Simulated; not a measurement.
# In: stress in a strained cell

In is deformed so: zz strain of -3 %. What stress and forces result, by LAPW, PAW and all-electron datasets made for the crystal?

Computed with an electronic-structure code (DFT PBE, scalar-relativistic, unless a step's input says otherwise).

### 1 The structure to begin with

It takes space group R-3m (No. 166, trigonal). Conventional cell: a = 3.339 Å, b = 3.339 Å, c = 24.622 Å, α = 90.00°, β = 90.00°, γ = 120.00°. In (site symmetry -3m) is surrounded by 12 In at 3.34 to 3.35 Å. In (site symmetry 3m) has 12 In at 3.34 to 3.35 Å as nearest neighbours.

As a file:

```xyz
3
Lattice="1.6696 0.9640 8.2075 -1.6696 0.9640 8.2075 0.0000 -1.9279 8.2075" Properties=species:S:1:pos:R:3 pbc="T T T"
In    0.0000    0.0000    0.0000
In    0.0000    0.0000   19.1565
In    0.0000    0.0000    5.4659
```

Atoms are numbered in the order of the input: In1, In2, In3.

### 2 After the deformation

Space group R-3m before, R-3m after.

### 3 All-electron LAPW

The input, input.yaml:

```yaml
crystal:
  lattice:
    - [1.6696368166, 0.9639652655, 7.9612393525]
    - [-1.6696368166, 0.9639652655, 7.9612393525]
    - [0.0, -1.927930531, 7.9612393525]
  atoms:
    - { symbol: In, position: [0.0, 0.0, 0.0] }
    - { symbol: In, position: [0.77801224, 0.77801224, 0.77801224] }
    - { symbol: In, position: [0.22198776, 0.22198776, 0.22198776] }
kpoints:
  mp_grid: { grid: [14, 14, 14] }
  band_path:
    path:
      - [0.0, 0.0, 0.0]
      - [0.5, 0.5, 0.5]
      - [0.8235593825, 0.1764406175, 0.5]
      - [0.5, -0.1764406175, 0.1764406175]
      - [0.5, 0.0, 0.0]
      - [0.0, 0.0, 0.0]
      - [0.3382203087, -0.3382203087, 0.0]
      - [0.6617796913, 0.0, 0.3382203087]
      - [0.5, 0.0, 0.5]
    npoints: 5
scf:
  occupations: { method: fermi_dirac, width: 0.05 }
hamiltonian:
  xc: pbe
  pseudopotentials: { kind: all_electron, lapw: { basis_error: 0.0005 } }
output:
  forces: true
  stress: true
  eigenvalues: true
```

On the command line:

```sh
$ dft run input.yaml --threads 1 --pin off --max-ram 6144MiB --backend cpu --events-out ev --progress --plain --runs-dir out
```

The log of the run:

```text
LAPW: plane waves up to 7.070 Å⁻¹, error target 5.0e-4 eV per atom; small_component_spin mean_spin; In in spheres of 1.636 Å, 21 of its electrons in bands, Dirac shells []
Engine: dft
Pseudopotentials: kind: all_electron
Pseudopotential: In, LAPW, valence charge 21, Koelling and Harmon's equation, gaussian nucleus
Functional definition: PBE
  parameter kappa = 0.804
  parameter beta = 0.06672455060314922
  exchange = pbe_x(kappa = kappa, mu = beta*pi^2/3)
  correlation = pbe_c(beta = beta)
Crystal: 3 atoms, lattice volume = 76.880 Å³
Basis set: ecut = 190.44641211804597 eV, 455 PW (Γ), FFT grids on a1−a3, a2−a3, a3, exchange–correlation at level 2
Bands: 38, of which v1, the nominal top of the filled ones, is band 32 counted from 1 (31 counted from 0)
Symmetry: 12 space group operations
Space group: R-3m (ITA 166), of the structure as read, at distance tolerance 4.3e-5 Å
k-points: 288 of 2744
Non-local potential: In, projectors of the file, none
Initial density: superposition of atomic densities (chi_scale 0.1, normalization cell)
Initial wavefunctions: plane waves of lowest kinetic energy (no species holds an atomic orbital)
Functional: x = pbe(κ = 0.804, μ = 0.2195149727645171), c = pbe(β = 0.06672455060314922)
iter 1 solved again at ethr=2.99e-5 eV; its pass at ethr=1.00e-1 eV (dr2=1.88e-2 eV) is discarded
SCF iter   1: F=—  HF=-480137.937862 eV  |F-HF|=—  |Δ(HF+E_count)|=         —  Δρ=5.85e-3  dr2=1.90e-2  ethr=2.99e-5  ⟨swp⟩=3.3  Hψ=76759  notcnv=0
preconditioner: auto → Kerker (q_TF=auto, 2.639 Å⁻¹)  [metal: Δε(μ)=0.006 eV  Ē_g=15.883 eV  σ=0.050 eV  W_gap=0.03  n_scr=30 (ndim 8)  ℏωp=26.4 eV  f_vac=0.000  D(μ)=1.56/eV (n_scr^D=4)]
SCF iter   2: F=—  HF=-480137.855629 eV  |F-HF|=—  |Δ(HF+E_count)|=   8.22e-2  Δρ=3.26e-3  dr2=7.54e-3  ethr=2.99e-5  ⟨swp⟩=2.0  Hψ=33666  notcnv=0
SCF iter   3: F=—  HF=-480137.850109 eV  |F-HF|=—  |Δ(HF+E_count)|=   5.52e-3  Δρ=2.20e-3  dr2=3.99e-3  ethr=1.20e-5  ⟨swp⟩=2.0  Hψ=33414  notcnv=0
SCF iter   4: F=—  HF=-480137.849471 eV  |F-HF|=—  |Δ(HF+E_count)|=   6.39e-4  Δρ=9.41e-4  dr2=9.55e-4  ethr=6.33e-6  ⟨swp⟩=2.0  Hψ=33426  notcnv=0
iter 5 solved again at ethr=1.00e-7 eV; its pass at ethr=1.52e-6 eV (dr2=6.31e-5 eV) is discarded
SCF iter   5: F=—  HF=-480137.849689 eV  |F-HF|=—  |Δ(HF+E_count)|=   2.18e-4  Δρ=2.28e-4  dr2=6.30e-5  ethr=1.00e-7  ⟨swp⟩=2.0  Hψ=55816  notcnv=0
SCF iter   6: F=—  HF=-480137.849694 eV  |F-HF|=—  |Δ(HF+E_count)|=   4.77e-6  Δρ=5.03e-5  dr2=2.54e-6  ethr=1.00e-7  ⟨swp⟩=2.0  Hψ=33414  notcnv=0
SCF iter   7: F=—  HF=-480137.849694 eV  |F-HF|=—  |Δ(HF+E_count)|=   4.39e-7  Δρ=1.29e-5  dr2=1.55e-7  ethr=4.02e-9  ⟨swp⟩=2.1  Hψ=33435  notcnv=0
SCF iter   8: F=—  HF=-480137.849694 eV  |F-HF|=—  |Δ(HF+E_count)|=   2.52e-8  Δρ=6.75e-6  dr2=2.03e-7  ethr=2.45e-10  ⟨swp⟩=2.1  Hψ=33440  notcnv=0
SCF iter   9: F=-480137.849694 eV  HF=-480137.849694 eV  |F-HF|=7.25e-8  |Δ(HF+E_count)|=   6.06e-8  Δρ=3.56e-6  dr2=6.17e-8  ethr=2.45e-10  ⟨swp⟩=2.0  Hψ=33414  notcnv=0
SCF 1 converged in 9 iterations: F = -480137.849694 eV  dr2 = 6.17e-8
NSCF: frozen V_eff on 41 k-points
SCF converged after 9 iterations
Free energy (F): -480137.849694 eV
Harris-Foulkes:  -480137.849694 eV  (|F-HF|=7.25e-8)
Internal energy: -480137.836991 eV  (E = F + TS)
E sigma→0 (E₀):  -480137.843342 eV
Entropy (-TS):   -0.012704 eV (-4.235 meV/atom)
Fermi energy:    13.917683 eV
--- Per-component energies (eV) ---
  E_band       = -1618.892061
  E_kinetic    = 503965.454537
  E_xc         = -13059.380526
  E_electrostatic = -971043.911002  (all electrons and nuclei)
  E_smearing   = -0.012704  (= −TS)
  E_closure    = 0.000000  (closes the sum)
  E_atoms      = -480130.278485  (free atoms, spherical and without spin; not in F)
  Σ components = -480137.849694   (vs F -480137.849694, Δ=0.00e0)
  Basis errors (estimates in eV, not in F): energy 1.0e-4 per atom: plane waves 1.0e-4 (5.2e-5 summed), levels above the bands 5.2e-51, relativity 6.9e-9, radial functions 2.2e-6, core shells 8.9e-10; eigenvalues (radial functions only) 7.6e-7; not estimated: angular momenta, meshes, grids; target (lapw.basis_error) 5.0e-4; muffin-tin radii In 1.636 Å
--- Forces (eV/Å), atoms counted from 1 ---
  atom   1  In     0.00000000     0.00000000     0.00000000
  atom   2  In    -0.00000000     0.00000000    -0.02704143
  atom   3  In     0.00000000    -0.00000000     0.02704143
  max |Σ_I F_I| component: 3.47e-18 eV/Å
--- Stress (GPa, compression-positive) ---
        2.846231      -0.000000       0.000000
       -0.000000       2.846231      -0.000000
        0.000000      -0.000000       3.817028
  P = ⅓ Tr σ = 3.1698 GPa (31.698 kbar)
--- Band table (eV; the first three rows and the last of 288) ---
  k-point 0: bands = ["-101.5640", "-101.5592", "-101.5589", "-60.0453", "-60.0425", "-60.0425", "-60.0393", "-60.0389", "-60.0389", "-60.0379", "-60.0379", "-60.0334", "-0.7963", "-0.7944", "-0.7541", "-0.7541", "-0.7306", "-0.7213", "-0.7213", "-0.7111", "-0.7111", "-0.6187", "-0.6187", "-0.4684", "-0.4684", "-0.4534", "-0.4534", "4.2151", "6.8339", "6.8595", "14.8090", "14.8306", "22.5084", "22.5084", "22.6026", "22.6026", "24.1102", "24.1102"]
  k-point 1: bands = ["-101.5639", "-101.5592", "-101.5589", "-60.0453", "-60.0428", "-60.0426", "-60.0392", "-60.0391", "-60.0390", "-60.0381", "-60.0379", "-60.0335", "-0.7942", "-0.7926", "-0.7564", "-0.7426", "-0.7403", "-0.7090", "-0.7077", "-0.7037", "-0.6999", "-0.6234", "-0.6210", "-0.4819", "-0.4670", "-0.4592", "-0.4529", "4.3157", "6.8221", "7.0771", "14.6674", "15.1567", "21.0731", "21.7332", "21.8564", "22.2937", "23.4109", "24.0893"]
  k-point 2: bands = ["-101.5639", "-101.5591", "-101.5588", "-60.0452", "-60.0437", "-60.0428", "-60.0398", "-60.0393", "-60.0392", "-60.0384", "-60.0381", "-60.0337", "-0.8119", "-0.7962", "-0.7528", "-0.7346", "-0.7180", "-0.7004", "-0.6858", "-0.6741", "-0.6659", "-0.6279", "-0.6170", "-0.5075", "-0.4781", "-0.4639", "-0.4511", "4.6194", "7.0041", "7.5112", "14.7020", "15.6633", "18.8918", "19.8629", "20.9202", "21.4469", "22.2749", "23.1448"]
  k-point 287: bands = ["-101.5640", "-101.5592", "-101.5589", "-60.0459", "-60.0425", "-60.0425", "-60.0388", "-60.0388", "-60.0380", "-60.0380", "-60.0377", "-60.0344", "-0.8275", "-0.7543", "-0.7543", "-0.7494", "-0.7421", "-0.7232", "-0.7232", "-0.7136", "-0.7136", "-0.5763", "-0.5763", "-0.5462", "-0.5462", "-0.4133", "-0.4133", "4.8495", "4.8729", "9.8780", "10.5358", "20.4289", "20.4802", "22.0587", "22.0587", "23.5283", "23.5283", "23.7080"]
```

It took 2.9 min on 1 thread of Arm Neoverse V2, shared host; peak memory 1.2 GiB.

In short: pressure 3.17 GPa; no gap; largest force 0.027 eV/Å.

### 4 PAW on the default files

The input, input.yaml:

```yaml
crystal:
  lattice:
    - [1.6696368166, 0.9639652655, 7.9612393525]
    - [-1.6696368166, 0.9639652655, 7.9612393525]
    - [0.0, -1.927930531, 7.9612393525]
  atoms:
    - { symbol: In, position: [0.0, 0.0, 0.0] }
    - { symbol: In, position: [0.77801224, 0.77801224, 0.77801224] }
    - { symbol: In, position: [0.22198776, 0.22198776, 0.22198776] }
kpoints:
  mp_grid: { grid: [14, 14, 14] }
scf:
  occupations: { method: fermi_dirac, width: 0.05 }
hamiltonian:
  xc: pbe
  pseudopotentials: { kind: paw }
output:
  forces: true
  stress: true
  eigenvalues: true
  efg: { contact_densities: true }
  write_density: true
  write_potential: true
  elf: true
  volumetric_format: npy
```

On the command line:

```sh
$ dft run input.yaml --threads 1 --pin off --max-ram 6144MiB --backend cpu --events-out ev --progress --plain --runs-dir out
```

The log of the run:

```text
basis.fft_grid_basis auto: the FFT boxes are laid along the combinations [[1, -1, 0], [0, 1, 0], [0, -1, 1]] of the cell's own vectors, 3.339, 8.191 and 3.339 Å long. The dense box has 24×60×24 points. Along the cell's own vectors, as sized, it would have 60×60×60, 6.25 times as many. Of the 12 symmetry operations that the crystal satisfies within crystal.symmetry.tolerance (time reversal apart; of a slab, those that keep its plane) the dense box along the cell's own vectors carries 12, and the one as laid loses 8 of those. basis.fft_grid_basis: typed keeps the cell's own vectors: state it where this run's energies or levels are differenced outside the engine with another run's, or held beside a run that keeps those vectors. Those combinations have planes normal to reciprocal vector 3, as the cell's own vectors have. Each planar average written beside output.write_density, output.write_potential has a row for each plane of the box: 24. The volumetric files lie along those combinations, not along the cell's own vectors: a cube or XSF file states them, and fields.json those of NumPy files.
In: output.efg is read without spin–orbit coupling, which moves field gradients at and beside such atoms by some per cent and up to a factor of two; PAW files take it under magnetization.noncollinear and magnetization.spin_orbit
[... 1 set-up line as earlier in the session ...]
Pseudopotentials: kind: paw
Pseudopotential: In, paw, valence charge 13, recommended cutoff 420 eV (normal)
[... 5 set-up lines as earlier in the session ...]
Crystal: 3 atoms, lattice volume = 76.880 Å³
Basis set: ecut = 420 eV, 1539 PW (Γ), FFT grids on a1−a2, a2, −a2+a3, exchange–correlation on 48×120×48 points (8 copies of the dense FFT grid, shifted against one another)
Bands: 24, of which v1, the nominal top of the filled ones, is band 20 counted from 1 (19 counted from 0)
[... 2 set-up lines as earlier in the session ...]
k-points: 288 of 2744
Non-local potential: In, projectors of the file, l = 0: 2, l = 1: 2, l = 2: 2, l = 3: 2
PAW form: soft (Blöchl's): semilocal exchange-correlation on the pseudo side does not see the compensation charge
PAW one-centre angular grid: In, 590 points (default); XC on 64 Gauss nodes
Initial density: superposition of atomic densities (neutral atoms: chi_scale 0, normalization atom), corrected by the library's trained network
Initial wavefunctions: pseudopotential atomic-orbital guess
[... 1 set-up line as earlier in the session ...]
SCF iter   1: F=—  HF=-16793.471218 eV  |F-HF|=—  |Δ(HF+E_count)|=         —  Δρ=1.20e-3  dr2=1.13e-3  ethr=1.77e-3  ⟨swp⟩=5.9  Hψ=30736  notcnv=0
preconditioner: auto → Kerker (q_TF=auto, 2.436 Å⁻¹)  [metal: Δε(μ)=0.010 eV  Ē_g=15.265 eV  σ=0.050 eV  W_gap=0.05  n_scr=24 (ndim 8)  ℏωp=26.4 eV  f_vac=0.000  D(μ)=1.56/eV (n_scr^D=4)]
SCF iter   2: F=—  HF=-16793.468236 eV  |F-HF|=—  |Δ(HF+E_count)|=   2.98e-3  Δρ=6.45e-4  dr2=5.24e-4  ethr=2.89e-6  ⟨swp⟩=2.0  Hψ=14927  notcnv=0
SCF iter   3: F=—  HF=-16793.468224 eV  |F-HF|=—  |Δ(HF+E_count)|=   1.16e-5  Δρ=4.80e-4  dr2=1.25e-4  ethr=1.34e-6  ⟨swp⟩=2.1  Hψ=12258  notcnv=0  defer=1
SCF iter   4: F=—  HF=-16793.468203 eV  |F-HF|=—  |Δ(HF+E_count)|=   2.08e-5  Δρ=2.20e-4  dr2=2.50e-5  ethr=3.19e-7  ⟨swp⟩=1.0  Hψ=6848  notcnv=0  defer=1
SCF iter   5: F=—  HF=-16793.468190 eV  |F-HF|=—  |Δ(HF+E_count)|=   1.29e-5  Δρ=4.66e-5  dr2=9.36e-7  ethr=6.40e-8  ⟨swp⟩=2.0  Hψ=12405  notcnv=0  defer=1
SCF iter   6: F=—  HF=-16793.468190 eV  |F-HF|=—  |Δ(HF+E_count)|=   2.15e-7  Δρ=1.68e-5  dr2=1.25e-7  ethr=2.40e-9  ⟨swp⟩=2.1  Hψ=12453  notcnv=0  defer=1
SCF iter   7: F=-16793.468190 eV  HF=-16793.468190 eV  |F-HF|=1.20e-10  |Δ(HF+E_count)|=   5.87e-8  Δρ=7.27e-7  dr2=3.05e-10  ethr=2.56e-10  ⟨swp⟩=9.0  Hψ=44652  notcnv=0
SCF 1 converged in 7 iterations: F = -16793.468190 eV  dr2 = 3.05e-10
SCF converged after 7 iterations
Free energy (F): -16793.468190 eV
Harris-Foulkes:  -16793.468190 eV  (|F-HF|=1.20e-10)
Internal energy: -16793.455487 eV  (E = F + TS)
E sigma→0 (E₀):  -16793.461839 eV
Entropy (-TS):   -0.012703 eV (-4.234 meV/atom)
Fermi energy:    10.565282 eV
--- Per-component energies (eV) ---
  E_band       = -59.501621
  E_kinetic    = 725.043434
  E_local      = -3187.215613  (includes V_loc(G=0)·N_el)
  E_nonlocal   = 1098.263182
  E_hartree    = 1250.954245
  E_xc         = -648.621983
  E_vxc        = -300.786909  (∫ρ·V_xc dr)
  E_paw        = -12456.332445  (= ΣΔE_a)
  E_vpaw       = -896.714964  (= ΣTr[D̂ρ^β])
  E_aug_tail   = 0.000076  (compensation charges beyond the density's cutoff)
  E_ewald      = -3575.546384
  E_smearing   = -0.012703  (= −TS)
  E_closure    = -0.000000  (closes the sum)
  Σ components = -16793.468190   (vs F -16793.468190, Δ=0.00e0)
--- Forces (eV/Å), atoms counted from 1 ---
  atom   1  In     0.00000000     0.00000000    -0.00000000
  atom   2  In    -0.00000000     0.00000000    -0.02722266
  atom   3  In     0.00000000     0.00000000     0.02722266
  max |Σ_I F_I| component: 2.94e-29 eV/Å
--- Stress (GPa, compression-positive) ---
        2.845404      -0.000000       0.000000
       -0.000000       2.845404      -0.000000
        0.000000      -0.000000       3.815990
  P = ⅓ Tr σ = 3.1689 GPa (31.689 kbar)
--- PAW observables at the nuclei: V_zz in 10²¹ V/m², potentials from the cell's mean, atoms counted from 1 ---
  atom   1  In V_zz =    -0.739021   η = 0.0000   by run symmetry: allowed
            electrostatic potential = -7940.747992 V   contact ρ = 1133080.870937 e/Å³
  atom   2  In V_zz =    -1.515133   η = 0.0000   by run symmetry: allowed
            electrostatic potential = -7940.751398 V   contact ρ = 1133079.231566 e/Å³
  atom   3  In V_zz =    -1.515133   η = 0.0000   by run symmetry: allowed
            electrostatic potential = -7940.751398 V   contact ρ = 1133079.231566 e/Å³
--- Band table (eV; the first three rows and the last of 288) ---
  k-point 0: bands = ["-4.1478", "-4.1456", "-4.1057", "-4.1057", "-4.0819", "-4.0729", "-4.0729", "-4.0627", "-4.0627", "-3.9701", "-3.9701", "-3.8196", "-3.8196", "-3.8048", "-3.8048", "0.8627", "3.4814", "3.5070", "11.4566", "11.4782", "19.1562", "19.1562", "19.2507", "19.2507"]
  k-point 1: bands = ["-4.1455", "-4.1441", "-4.1080", "-4.0942", "-4.0917", "-4.0605", "-4.0593", "-4.0552", "-4.0516", "-3.9748", "-3.9724", "-3.8331", "-3.8182", "-3.8105", "-3.8043", "0.9633", "3.4696", "3.7246", "11.3150", "11.8044", "17.7209", "18.3812", "18.5041", "18.9416"]
  k-point 2: bands = ["-4.1634", "-4.1477", "-4.1044", "-4.0860", "-4.0695", "-4.0518", "-4.0372", "-4.0257", "-4.0175", "-3.9794", "-3.9685", "-3.8587", "-3.8294", "-3.8151", "-3.8025", "1.2670", "3.6516", "4.1587", "11.3496", "12.3109", "15.5396", "16.5107", "17.5679", "18.0947"]
  k-point 287: bands = ["-4.1789", "-4.1059", "-4.1059", "-4.1008", "-4.0933", "-4.0748", "-4.0748", "-4.0652", "-4.0652", "-3.9276", "-3.9276", "-3.8977", "-3.8977", "-3.7646", "-3.7646", "1.4971", "1.5204", "6.5257", "7.1831", "17.0766", "17.1281", "18.7067", "18.7067", "20.1757"]
```

Wall time 40 s (1 thread of Arm Neoverse V2, shared host); peak memory 0.65 GiB.

Result: pressure 3.17 GPa; no gap; largest force 0.027 eV/Å; Vzz In1 -0.74 (η = 0.00), In2 -1.52 (η = 0.00) (10²¹ V/m²).

The fields are shown in the conventional cell of this run's space group, carried over from its grid by interpolation.

Density in a lattice plane of the grid's cell (edges 3.34 and 23.88 Å, at 0.000 of the third edge), which holds In.

Ten even steps from '0' (0.06 e/Å³) to '9' (12.96 e/Å³):
```
000000
000000
000000
310001
100000
000000
000000
000000
000000
000000
000000
000000
000000
000000
100000
310001
000000
000000
000000
930003
```
Columns run along the first of these edges and rows up along the second, over one cell in 6 and 20 even steps from the bottom left corner. Atoms in the plane (fractional): In at (0.00, 0.00), In at (0.00, 0.78), In at (0.00, 0.22).

ELF in the same plane.

Ten even steps from '0' (0.00) to '9' (0.29):
```
898889
898989
999999
298889
798889
999899
688988
469996
898989
358985
898989
469996
688988
999899
798889
298889
999999
898989
898889
048984
```
Columns run along the first of these edges and rows up along the second, over one cell in 6 and 20 even steps from the bottom left corner. Atoms in the plane (fractional): In at (0.00, 0.00), In at (0.00, 0.78), In at (0.00, 0.22).

Both are smooth fields of the valence electrons: close to the nuclei they are not physical.

(Continued in part 2 of 2.)
